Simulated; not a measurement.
**C₁₀H₂₃P: one molecule under many settings**

How do the results and run time of C₁₀H₂₃P respond when the settings are drawn wide?

The runs use an electronic-structure code, Gaussian basis; the settings change from run to run.

**1. The molecule**

The geometry comes from an earlier relaxation with PBE0-D4 in a triple-zeta def2 set; it is a stationary point, not always the lowest conformer.

SMILES `CCP(C(C)(C)C)C(C)(C)C`, 34 atoms, charge 0, spin multiplicity 1.

Atoms are counted from 1 here; the program's logs count them from 0.

Bond lengths: C1–C2 1.523 Å, C1–H12 1.092 Å, C1–H13 1.091 Å, C1–H14 1.094 Å, C2–P3 1.856 Å, C2–H15 1.095 Å, C2–H16 1.093 Å, P3–C4 1.890 Å, P3–C8 1.889 Å, C4–C5 1.532 Å, C4–C6 1.526 Å, C4–C7 1.526 Å, C5–H17 1.095 Å, C5–H18 1.093 Å, C5–H19 1.092 Å, C6–H20 1.093 Å, C6–H21 1.095 Å, C6–H22 1.091 Å and more. Angles: C2–C1–H12 110.6°, C2–C1–H13 112.2°, C2–C1–H14 110.9°, H12–C1–H13 107.2°, H12–C1–H14 108.1°, H13–C1–H14 107.7°, C1–C2–P3 113.4°, C1–C2–H15 111.1°, C1–C2–H16 108.6°, P3–C2–H15 111.0°, P3–C2–H16 106.5°, H15–C2–H16 106.0°, C2–P3–C4 100.7°, C2–P3–C8 102.8°, C4–P3–C8 109.7°, P3–C4–C5 103.9°, P3–C4–C6 109.6°, P3–C4–C7 117.0° and more.

**2. SVWN5/6-31G**

This run has atoms shaken by 0.08 Å, density fitting with cc-pVTZ-jkfit.

Input file in.yaml:

```yaml
crystal:
  periodic: [false, false, false]
  atoms:
    - {symbol: C, position_ang: [-1.505149, -1.217999, -2.530309]}
    - {symbol: C, position_ang: [-0.807935, -0.037964, -1.738014]}
    - {symbol: P, position_ang: [-0.661449, -0.569692, -0.044751]}
    - {symbol: C, position_ang: [-0.793555, 1.139539, 0.812851]}
    - {symbol: C, position_ang: [-2.293973, 1.445178, 0.694948]}
    - {symbol: C, position_ang: [-0.291741, 1.010230, 2.249028]}
    - {symbol: C, position_ang: [-0.136275, 2.294295, 0.241506]}
    - {symbol: C, position_ang: [1.219480, -0.922105, 0.032003]}
    - {symbol: C, position_ang: [1.428904, -2.176973, -0.850902]}
    - {symbol: C, position_ang: [2.399997, -0.016423, -0.167134]}
    - {symbol: C, position_ang: [1.470160, -1.686632, 1.571756]}
    - {symbol: H, position_ang: [-2.625690, -1.483687, -2.049388]}
    - {symbol: H, position_ang: [-0.907705, -2.049135, -2.617428]}
    - {symbol: H, position_ang: [-1.767442, -0.907568, -3.683647]}
    - {symbol: H, position_ang: [0.004871, 0.290262, -2.210955]}
    - {symbol: H, position_ang: [-1.388891, 0.817888, -1.628092]}
    - {symbol: H, position_ang: [-2.430048, 2.436730, 1.474994]}
    - {symbol: H, position_ang: [-2.830506, 1.516489, 0.008732]}
    - {symbol: H, position_ang: [-2.896552, 0.615103, 1.330532]}
    - {symbol: H, position_ang: [-0.977820, 0.325611, 2.914107]}
    - {symbol: H, position_ang: [-0.638564, 1.976403, 2.707908]}
    - {symbol: H, position_ang: [0.765267, 0.949207, 2.315063]}
    - {symbol: H, position_ang: [-0.535032, 3.505546, 0.552107]}
    - {symbol: H, position_ang: [0.885184, 2.294728, 0.198829]}
    - {symbol: H, position_ang: [-0.591898, 2.445521, -0.899040]}
    - {symbol: H, position_ang: [2.240599, -2.597257, -0.736751]}
    - {symbol: H, position_ang: [1.217055, -1.738576, -1.937943]}
    - {symbol: H, position_ang: [0.520115, -2.947418, -0.669724]}
    - {symbol: H, position_ang: [2.196010, 0.945629, 0.778390]}
    - {symbol: H, position_ang: [3.265981, -0.339204, -0.227639]}
    - {symbol: H, position_ang: [2.045999, 0.615551, -1.100447]}
    - {symbol: H, position_ang: [2.450112, -1.982263, 1.580894]}
    - {symbol: H, position_ang: [1.384711, -0.859194, 2.288985]}
    - {symbol: H, position_ang: [0.771822, -2.496169, 1.877020]}
basis:
  gaussian: {orbitals: 6-31G, fitting: {mean_field: cc-pVTZ-jkfit}}
hamiltonian: {xc: {name: SVWN5}}
```

The run is started by

```console
$ dft run in.yaml --threads 11 --pin off --events-out ev --progress --plain --max-ram 174080MiB --backend cpu
```

Output:

```text
Functional definition: SVWN5
  name "SVWN5"
  cite "Dirac, Proc. Camb. Phil. Soc. 26, 376 (1930) doi:10.1017/S0305004100016108"
  cite "Slater, Phys. Rev. 81, 385 (1951) doi:10.1103/PhysRev.81.385"
  cite "Vosko, Wilk & Nusair, Can. J. Phys. 58, 1200 (1980) doi:10.1139/p80-159"
  exchange = slater_x
  correlation = vwn5_c
1601 factors; integrals over basis functions are off by at most 1.1e-3 eV
mean field evaluation 1: about -19853.4610 eV, gradient 1.1e2 eV
mean field evaluation 2: about -19799.1923 eV, gradient 1.7e2 eV
mean field evaluation 4: about -19885.5567 eV, gradient 1.5e1 eV
mean field evaluation 8: about -19886.1300 eV, gradient 2.6e-1 eV
mean field evaluation 16: about -19886.1302 eV, gradient 9.7e-5 eV
mean field -19886.13021715 eV, -730.8018061770 hartree, gradient 2.5e-5 eV, S^2 0.000000; 0 other end points of the search recorded, 0 dependent functions left out
reference -19886.13025304 eV, -730.8018074959 hartree; 49, 49 occupied and 100, 100 virtual orbitals, 1601 factors
Total energy: -19886.13025304 eV, -730.8018074959 hartree
```

Run time: 0.85 s. Hardware: 11 threads of AMD EPYC 7R13, shared host; peak memory 2 GiB.

**3. MP2/def2-SVPD**

Options: charge -1, multiplicity 2, atoms shaken by 0.03 Å, correlated electrons set to all, high accuracy.

Input file in.yaml:

```yaml
crystal:
  periodic: [false, false, false]
  atoms:
    - {symbol: C, position_ang: [-1.584474, -1.216423, -2.582691]}
    - {symbol: C, position_ang: [-0.843898, -0.103357, -1.756294]}
    - {symbol: P, position_ang: [-0.690292, -0.545082, -0.019976]}
    - {symbol: C, position_ang: [-0.838637, 1.216689, 0.812634]}
    - {symbol: C, position_ang: [-2.419699, 1.413348, 0.864117]}
    - {symbol: C, position_ang: [-0.326118, 1.125466, 2.282848]}
    - {symbol: C, position_ang: [-0.225460, 2.348208, 0.148369]}
    - {symbol: C, position_ang: [1.203882, -1.052229, 0.127673]}
    - {symbol: C, position_ang: [1.324430, -2.163835, -0.925664]}
    - {symbol: C, position_ang: [2.200068, 0.029238, -0.152334]}
    - {symbol: C, position_ang: [1.405832, -1.657624, 1.485270]}
    - {symbol: H, position_ang: [-2.478264, -1.481664, -2.167460]}
    - {symbol: H, position_ang: [-0.962018, -2.114208, -2.592263]}
    - {symbol: H, position_ang: [-1.648822, -0.877770, -3.575682]}
    - {symbol: H, position_ang: [0.072894, 0.196540, -2.169036]}
    - {symbol: H, position_ang: [-1.526324, 0.781368, -1.730393]}
    - {symbol: H, position_ang: [-2.585694, 2.299811, 1.345968]}
    - {symbol: H, position_ang: [-2.739263, 1.402934, -0.095051]}
    - {symbol: H, position_ang: [-2.862400, 0.567041, 1.446548]}
    - {symbol: H, position_ang: [-0.703661, 0.245480, 2.834745]}
    - {symbol: H, position_ang: [-0.688529, 2.057283, 2.803041]}
    - {symbol: H, position_ang: [0.754127, 1.100372, 2.359886]}
    - {symbol: H, position_ang: [-0.495884, 3.280387, 0.654685]}
    - {symbol: H, position_ang: [0.890183, 2.294752, 0.110043]}
    - {symbol: H, position_ang: [-0.550915, 2.430112, -0.873293]}
    - {symbol: H, position_ang: [2.358208, -2.562178, -0.839664]}
    - {symbol: H, position_ang: [1.294714, -1.787173, -1.973660]}
    - {symbol: H, position_ang: [0.606422, -2.944860, -0.832089]}
    - {symbol: H, position_ang: [2.283581, 0.757862, 0.600631]}
    - {symbol: H, position_ang: [3.188439, -0.397117, -0.219358]}
    - {symbol: H, position_ang: [2.055810, 0.565653, -1.109984]}
    - {symbol: H, position_ang: [2.400869, -2.153822, 1.507015]}
    - {symbol: H, position_ang: [1.404482, -0.921470, 2.343268]}
    - {symbol: H, position_ang: [0.743391, -2.447984, 1.701799]}
basis:
  gaussian: {orbitals: def2-SVPD}
total_charge: -1
magnetization: {spin_polarized: true, initial_magnetization: 1}
hamiltonian: {xc: {name: HF}}
correlation: {method: mp2, electrons: all}
accuracy: high
output: {forces: true}
```

The run is started by

```console
$ dft run in.yaml --threads 11 --pin off --events-out ev --progress --plain --max-ram 174080MiB --backend cuda --devices 0, --max-vram 75GiB
```

Output, shortened:

```text
Functional definition: HF
  name "HF"
  cite "Fock, Z. Phys. 61, 126 (1930) doi:10.1007/BF01340294"
  parent pbe
[...]
8245 factors; integrals over basis functions are off by at most 1.4e-8 eV
[...]
mean field -19926.66222496 eV, -732.2913299904 hartree, gradient 2.2e-8 eV, S^2 0.750707; 12 other end points of the search recorded, 0 dependent functions left out
reference -19926.66222496 eV, -732.2913299904 hartree; 50, 49 occupied and 358, 359 virtual orbitals, 8245 factors
second order -47.88239023 eV of doubles, -0.00000000 eV of singles
[...]
Total energy: -19974.54461518 eV, -734.0509753753 hartree
Atom 0 at    -1.584474    -1.216423    -2.582691 Å, force     4.135293     0.857869     0.577516 eV/Å
Atom 1 at    -0.843898    -0.103357    -1.756294 Å, force    -3.085221    -0.407134    -0.133261 eV/Å
[...]
Atom 24 at    -0.550915     2.430112    -0.873293 Å, force    -0.253589     0.278937    -0.885736 eV/Å
Atom 25 at     2.358208    -2.562178    -0.839664 Å, force    -0.231278    -0.320348     0.083044 eV/Å
Atom 26 at     1.294714    -1.787173    -1.973660 Å, force    -0.215270     0.065894     0.473964 eV/Å
Atom 27 at     0.606422    -2.944860    -0.832089 Å, force    -0.768840    -0.928995     0.294657 eV/Å
Atom 28 at     2.283581     0.757862     0.600631 Å, force    -0.195167     1.271472     1.470280 eV/Å
Atom 29 at     3.188439    -0.397117    -0.219358 Å, force     0.979239    -0.616398    -0.131705 eV/Å
Atom 30 at     2.055810     0.565653    -1.109984 Å, force    -0.275011    -0.187128     0.074691 eV/Å
Atom 31 at     2.400869    -2.153822     1.507015 Å, force    -0.002895     0.302334     0.032622 eV/Å
Atom 32 at     1.404482    -0.921470     2.343268 Å, force    -0.102609    -0.613531    -0.851239 eV/Å
Atom 33 at     0.743391    -2.447984     1.701799 Å, force    -1.469484    -1.084652     0.301119 eV/Å
Dipole moment:     0.448626    -0.231080     0.450959 e Å
```

Wall time 29 s (1 × H100 with 11 threads of AMD EPYC 7R13, shared host); peak host memory 6.5 GiB.

Largest force 5.228 eV/Å, ⟨S²⟩ 0.751.

**4. r2SCAN0/6-31G**

Set apart from the defaults: a grid of angular degree 23.

Input file in.yaml:

```yaml
crystal:
  periodic: [false, false, false]
  atoms:
    - {symbol: C, position_ang: [-1.530009, -1.201236, -2.545513]}
    - {symbol: C, position_ang: [-0.872637, -0.089503, -1.739037]}
    - {symbol: P, position_ang: [-0.631064, -0.520823, 0.050154]}
    - {symbol: C, position_ang: [-0.844952, 1.177401, 0.851312]}
    - {symbol: C, position_ang: [-2.363086, 1.378278, 0.889485]}
    - {symbol: C, position_ang: [-0.342051, 1.130359, 2.290982]}
    - {symbol: C, position_ang: [-0.213940, 2.366281, 0.132895]}
    - {symbol: C, position_ang: [1.185737, -1.032419, 0.115096]}
    - {symbol: C, position_ang: [1.341884, -2.135631, -0.933053]}
    - {symbol: C, position_ang: [2.217583, 0.052488, -0.161176]}
    - {symbol: C, position_ang: [1.449477, -1.660779, 1.483804]}
    - {symbol: H, position_ang: [-2.493233, -1.475332, -2.109453]}
    - {symbol: H, position_ang: [-0.920320, -2.105442, -2.574081]}
    - {symbol: H, position_ang: [-1.703002, -0.884780, -3.578061]}
    - {symbol: H, position_ang: [0.070884, 0.224006, -2.197360]}
    - {symbol: H, position_ang: [-1.523290, 0.787997, -1.760948]}
    - {symbol: H, position_ang: [-2.595414, 2.333919, 1.371896]}
    - {symbol: H, position_ang: [-2.802445, 1.401818, -0.111284]}
    - {symbol: H, position_ang: [-2.854319, 0.580840, 1.451206]}
    - {symbol: H, position_ang: [-0.725748, 0.256027, 2.823395]}
    - {symbol: H, position_ang: [-0.680774, 2.023679, 2.826785]}
    - {symbol: H, position_ang: [0.747900, 1.113621, 2.343404]}
    - {symbol: H, position_ang: [-0.486155, 3.290659, 0.655340]}
    - {symbol: H, position_ang: [0.873395, 2.311584, 0.110927]}
    - {symbol: H, position_ang: [-0.566879, 2.463010, -0.895462]}
    - {symbol: H, position_ang: [2.326667, -2.601511, -0.821940]}
    - {symbol: H, position_ang: [1.274402, -1.748405, -1.951483]}
    - {symbol: H, position_ang: [0.587205, -2.917378, -0.810405]}
    - {symbol: H, position_ang: [2.252937, 0.795295, 0.637041]}
    - {symbol: H, position_ang: [3.214900, -0.397336, -0.229401]}
    - {symbol: H, position_ang: [2.028765, 0.571463, -1.104026]}
    - {symbol: H, position_ang: [2.456904, -2.091099, 1.502249]}
    - {symbol: H, position_ang: [1.385692, -0.936195, 2.295590]}
    - {symbol: H, position_ang: [0.735008, -2.460855, 1.691113]}
basis:
  gaussian: {orbitals: 6-31G, final_grid: {core_spheres: 8, valence_spheres: 7, degree: 23}}
hamiltonian: {xc: {name: r2SCAN0}}
```

The run is started by

```console
$ dft run in.yaml --threads 11 --pin off --events-out ev --progress --plain --max-ram 174080MiB --backend cpu
```

Output, shortened:

```text
Functional definition: r2SCAN0
  name "r2SCAN0"
  cite "Bursch, Neugebauer, Ehlert & Grimme, J. Chem. Phys. 156, 134105 (2022) doi:10.1063/5.0086040"
  cite "Furness, Kaplan, Ning, Perdew & Sun, J. Phys. Chem. Lett. 11, 8208 (2020) doi:10.1021/acs.jpclett.0c02405"
  cite "Furness, Kaplan, Ning, Perdew & Sun, J. Phys. Chem. Lett. 11, 9248 (2020) doi:10.1021/acs.jpclett.0c03077"
  parent r2scan
[...]
2146 factors; integrals over basis functions are off by at most 1.8e-4 eV
[...]
mean field -20022.34963784 eV, -735.8077775544 hartree, gradient 1.5e-5 eV, S^2 0.000000; 0 other end points of the search recorded, 0 dependent functions left out
reference -20022.34964245 eV, -735.8077777242 hartree; 49, 49 occupied and 100, 100 virtual orbitals, 2146 factors
Total energy: -20022.34964245 eV, -735.8077777242 hartree
```

Wall time 1.9 s (11 threads of AMD EPYC 7R13, shared host); peak memory 2 GiB.

**5. wB97M-V/x2c-TZVPPall**

in.yaml, as its differences from that of step 4:

```diff
@@ -38,3 +38,4 @@
 basis:
-  gaussian: {orbitals: 6-31G, final_grid: {core_spheres: 8, valence_spheres: 7, degree: 23}}
-hamiltonian: {xc: {name: r2SCAN0}}
+  gaussian: {orbitals: x2c-TZVPPall}
+hamiltonian: {xc: {name: wB97M-V}}
+output: {forces: true}
```

The run is started by

```console
$ dft run in.yaml --threads 11 --pin off --events-out ev --progress --plain --max-ram 174080MiB --backend cuda --devices 0, --max-vram 75GiB
```

Output:

```text
Functional definition: wB97M-V
  name "wB97M-V"
  cite "Mardirossian & Head-Gordon, J. Chem. Phys. 144, 214110 (2016) doi:10.1063/1.4952647"
  cite "Becke, J. Chem. Phys. 107, 8554 (1997) doi:10.1063/1.475007"
  cite "Vydrov & Van Voorhis, J. Chem. Phys. 133, 244103 (2010) doi:10.1063/1.3521275"
  # Of w^i u^j: cxij and so on, Table III.
  parameter omega = 0.3/bohr
  parameter cx = 0.15
  parameter cx01 = 1.007
  parameter cx10 = 0.259
  parameter css00 = 0.443
  parameter css04 = -1.437
  parameter css10 = -4.535
  parameter css20 = -3.390
  parameter css43 = 4.278
  parameter cos00 = 1.000
  parameter cos10 = 1.358
  parameter cos20 = 2.924
  parameter cos21 = -8.812
  parameter cos60 = -1.390
  parameter cos61 = 9.142
  parameter b = 6.0
  parameter c = 0.01
  gx(w, u) = 1 - cx + cx01*u + cx10*w
  gss(w, u) = css00 + css04*u^4 + css10*w + css20*w^2 + css43*w^4*u^3
  gos(w, u) = cos00 + cos10*w + (cos20 + cos21*u)*w^2 + (cos60 + cos61*u)*w^6
  exchange = spin_sum(e_x_unif_sr(omega)*gx(b97_w, b97_u_x)) + cx*exact_x_sr(omega) + exact_x_lr(omega)
  correlation = spin_sum(e_c_pw_mod_same_spin*gss(b97_w, b97_u_same))
      + integral(e_c_pw_mod_opposite_spin*gos(b97_w_opposite, b97_u_opposite)) + vv10(b, c)
3451 factors; their error is unknown
912 factors; integrals over basis functions are off by at most 6.2e-6 eV
mean field evaluation 1: about -20043.8348 eV, gradient 8.0e1 eV
mean field evaluation 2: about -20049.7887 eV, gradient 6.2e1 eV
mean field evaluation 4: about -20058.6099 eV, gradient 3.0e0 eV
mean field evaluation 8: about -20058.6385 eV, gradient 1.8e-1 eV
mean field evaluation 16: about -20058.5772 eV, gradient 9.1e-4 eV
mean field -20058.57719405 eV, -737.1391156893 hartree, gradient 5.6e-5 eV, S^2 0.000000; 0 other end points of the search recorded, 0 dependent functions left out
the calculation of the forces begins
reference -20058.57726766 eV, -737.1391183946 hartree; 49, 49 occupied and 625, 625 virtual orbitals, 3451 factors
Total energy: -20058.57726766 eV, -737.1391183946 hartree
Relativity: scalar
Atom 0 at    -1.530009    -1.201236    -2.545513 Å, force    -0.089839    -0.154430    -0.128474 eV/Å
Atom 1 at    -0.872637    -0.089503    -1.739037 Å, force     0.114006     0.217865     0.043125 eV/Å
Atom 2 at    -0.631064    -0.520823     0.050154 Å, force    -0.038385    -0.067689     0.064709 eV/Å
Atom 3 at    -0.844952     1.177401     0.851312 Å, force     0.055066    -0.140358    -0.104021 eV/Å
Atom 4 at    -2.363086     1.378278     0.889485 Å, force    -0.176807     0.047723     0.015995 eV/Å
Atom 5 at    -0.342051     1.130359     2.290982 Å, force     0.056801     0.015719     0.170836 eV/Å
Atom 6 at    -0.213940     2.366281     0.132895 Å, force     0.073900     0.148607    -0.082721 eV/Å
Atom 7 at     1.185737    -1.032419     0.115096 Å, force    -0.152645     0.094711    -0.011389 eV/Å
Atom 8 at     1.341884    -2.135631    -0.933053 Å, force     0.035750    -0.128339    -0.115290 eV/Å
Atom 9 at     2.217583     0.052488    -0.161176 Å, force     0.142824     0.115634    -0.025461 eV/Å
Atom 10 at     1.449477    -1.660779     1.483804 Å, force     0.046249    -0.073654     0.157335 eV/Å
Atom 11 at    -2.493233    -1.475332    -2.109453 Å, force     0.063391     0.020140    -0.027735 eV/Å
Atom 12 at    -0.920320    -2.105442    -2.574081 Å, force    -0.042868     0.057116     0.001641 eV/Å
Atom 13 at    -1.703002    -0.884780    -3.578061 Å, force     0.008897    -0.032215     0.082656 eV/Å
Atom 14 at     0.070884     0.224006    -2.197360 Å, force    -0.063885    -0.014222     0.017749 eV/Å
Atom 15 at    -1.523290     0.787997    -1.760948 Å, force     0.040761    -0.066680    -0.017175 eV/Å
Atom 16 at    -2.595414     2.333919     1.371896 Å, force     0.015098    -0.063882    -0.030061 eV/Å
Atom 17 at    -2.802445     1.401818    -0.111284 Å, force     0.025219    -0.002208     0.058150 eV/Å
Atom 18 at    -2.854319     0.580840     1.451206 Å, force     0.029784     0.049389    -0.028064 eV/Å
Atom 19 at    -0.725748     0.256027     2.823395 Å, force     0.021136     0.041394    -0.028295 eV/Å
Atom 20 at    -0.680774     2.023679     2.826785 Å, force     0.018076    -0.053312    -0.034108 eV/Å
Atom 21 at     0.747900     1.113621     2.343404 Å, force    -0.061162     0.006037    -0.005884 eV/Å
Atom 22 at    -0.486155     3.290659     0.655340 Å, force     0.016564    -0.057469    -0.029540 eV/Å
Atom 23 at     0.873395     2.311584     0.110927 Å, force    -0.067423     0.010750     0.002816 eV/Å
Atom 24 at    -0.566879     2.463010    -0.895462 Å, force     0.021203     0.000588     0.060807 eV/Å
Atom 25 at     2.326667    -2.601511    -0.821940 Å, force    -0.062218     0.029884    -0.007112 eV/Å
Atom 26 at     1.274402    -1.748405    -1.951483 Å, force     0.004320    -0.016256     0.052797 eV/Å
Atom 27 at     0.587205    -2.917378    -0.810405 Å, force     0.036059     0.042733    -0.007655 eV/Å
Atom 28 at     2.252937     0.795295     0.637041 Å, force    -0.000917    -0.046161    -0.039337 eV/Å
Atom 29 at     3.214900    -0.397336    -0.229401 Å, force    -0.062655     0.022216     0.004978 eV/Å
Atom 30 at     2.028765     0.571463    -1.104026 Å, force     0.004230    -0.023178     0.050240 eV/Å
Atom 31 at     2.456904    -2.091099     1.502249 Å, force    -0.061917     0.025810    -0.000263 eV/Å
Atom 32 at     1.385692    -0.936195     2.295590 Å, force     0.008686    -0.047176    -0.047728 eV/Å
Atom 33 at     0.735008    -2.460855     1.691113 Å, force     0.042701     0.040914    -0.013518 eV/Å
Dipole moment:     0.146487     0.167367    -0.075758 e Å
```

It took 7.5 s on 1 × H100 with 11 threads of AMD EPYC 7R13, shared host; peak host memory 2 GiB.

Largest force 0.250 eV/Å, dipole 1.13 D.

**6. RPA/aug-cc-pVDZ**

Set apart from the defaults: charge +1, multiplicity 2, restricted open-shell orbitals.

in.yaml, as its differences from that of step 5:

```diff
@@ -38,4 +38,6 @@
 basis:
-  gaussian: {orbitals: x2c-TZVPPall}
-hamiltonian: {xc: {name: wB97M-V}}
-output: {forces: true}
+  gaussian: {orbitals: aug-cc-pVDZ}
+total_charge: 1
+magnetization: {spin_polarized: false, initial_magnetization: 1}
+hamiltonian: {xc: {name: HF}}
+correlation: {method: rpa}
```

Launched as before.

Output:

```text
Functional definition: HF
  name "HF"
  cite "Fock, Z. Phys. 61, 126 (1930) doi:10.1007/BF01340294"
  parent pbe
  exchange = exact_x
  correlation = 0
4589 factors; integrals over basis functions are off by at most 7.9e-4 eV
mean field evaluation 1: about -19919.2104 eV, gradient 7.3e1 eV
mean field evaluation 2: about -19919.2210 eV, gradient 7.3e1 eV
mean field evaluation 4: about -19934.3307 eV, gradient 8.9e0 eV
mean field evaluation 8: about -19934.6428 eV, gradient 5.3e-1 eV
mean field -19934.64490972 eV, -732.5846882446 hartree, gradient 2.9e-6 eV, S^2 0.750000; 0 other end points of the search recorded, 0 dependent functions left out
mean field evaluation 16: about -19931.3486 eV, gradient 2.4e1 eV
15 core orbitals not correlated: weight in the atoms' cores, before any rotation towards them, 1.000 or more for the frozen orbitals, at most 0.000 for the correlated occupied ones
reference -19934.64490972 eV, -732.5846882446 hartree; 34, 33 occupied and 415, 416 virtual orbitals, 4589 factors
Total energy: -19987.72839047 eV, -734.5354701807 hartree
```

Wall time 6.5 s (1 × H100 with 11 threads of AMD EPYC 7R13, shared host); peak host memory 4.2 GiB.

**7. RPBE/6-31++G****

Options: unrestricted orbitals, D4 dispersion, relativity set to scalar.

in.yaml, as its differences from that of step 6:

```diff
@@ -38,6 +38,4 @@
 basis:
-  gaussian: {orbitals: aug-cc-pVDZ}
-total_charge: 1
-magnetization: {spin_polarized: false, initial_magnetization: 1}
-hamiltonian: {xc: {name: HF}}
-correlation: {method: rpa}
+  gaussian: {orbitals: "6-31++G**"}
+magnetization: {spin_polarized: true, initial_magnetization: 0}
+hamiltonian: {xc: {name: RPBE}, dispersion: d4, pseudopotentials: {relativity: scalar}}
```

The command is unchanged.

Output:

```text
Functional definition: RPBE
  name "RPBE"
  cite "Hammer, Hansen & Nørskov, Phys. Rev. B 59, 7413 (1999) doi:10.1103/PhysRevB.59.7413"
  cite "Perdew, Burke & Ernzerhof, Phys. Rev. Lett. 77, 3865 (1996) doi:10.1103/PhysRevLett.77.3865"
  parameter kappa = 0.804
  parameter beta = 0.06672455060314922
  exchange = rpbe_x(kappa = kappa, mu = beta*pi^2/3)
  correlation = pbe_c(beta = beta)
3616 factors; their error is unknown
mean field evaluation 1: about -20010.2484 eV, gradient 9.8e1 eV
mean field evaluation 2: about -19814.1992 eV, gradient 2.1e2 eV
mean field evaluation 4: about -20056.1572 eV, gradient 2.3e1 eV
mean field evaluation 8: about -20058.6425 eV, gradient 3.8e-1 eV
mean field evaluation 16: about -20058.4274 eV, gradient 4.1e-3 eV
mean field -20058.42744269 eV, -737.1336124285 hartree, gradient 2.5e-5 eV, S^2 0.000000; 0 other end points of the search recorded, 0 dependent functions left out
reference -20058.42756607 eV, -737.1336169624 hartree; 49, 49 occupied and 302, 302 virtual orbitals, 3616 factors
Total energy: -20061.99177893 eV, -737.2645993694 hartree
Relativity: scalar
```

Wall time 3.2 s (1 × H100 with 11 threads of AMD EPYC 7R13, shared host); peak host memory 2 GiB.

⟨S²⟩ 0.000.

[end of part 1 of 2]
